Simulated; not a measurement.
Input of a run:

The input input.yaml:

```yaml
crystal:
  lattice:
    - [3.46478866, 0.0, 0.0]
    - [0.0, 3.46478866, 0.0]
    - [0.0, 0.0, 3.46478866]
  atoms:
    - { symbol: In, position: [0.5, 0.5, 0.5] }
    - { symbol: Ag, position: [0.0, 0.0, 0.0] }
hamiltonian:
  xc: pbesol
  pseudopotentials: { kind: paw }
kpoints:
  mp_grid: { grid: [8, 8, 8] }
scf:
  occupations: { method: fermi_dirac, width: 0.05 }
output:
  forces: true
  stress: true
  eigenvalues: true
relax:
  f_tol: 0.01
  max_steps: 40
  cell: { stress_tol: 0.05 }
```

Potentials or basis: built-in PAW.

Launch:

```bash
$ dft run input.yaml --threads 2 --pin off --max-ram 5632MiB --backend cpu --events-out ev --progress --plain --runs-dir out
```

Predict the band gap on the k mesh.

none (metal or under the smearing width).

What does it give for the relaxed volume?

20.00 Å³/atom.

Predict the space group after relaxing (to 0.05 Å).

Pm-3m (No. 221).

Final structure:
```
In Ag
1.0
     3.42015    0.00000    0.00000
     0.00000    3.42015    0.00000
     0.00000    0.00000    3.42015
In Ag
1 1
Cartesian
  1.7101 1.7101 1.7101
  0.0000 0.0000 0.0000
```

Caveat: the PAW data sets come from PBE, with cores solved anew for the run's functional, which leaves a small shift of forces and pressure.

The PBEsol cell relaxation behind this (2 atoms in its input) took 4.1 s of wall time on 2 threads of Intel Xeon Platinum 8375C (Ice Lake), with a peak memory of 0.4 GiB. The host was shared, and the program was a development build.
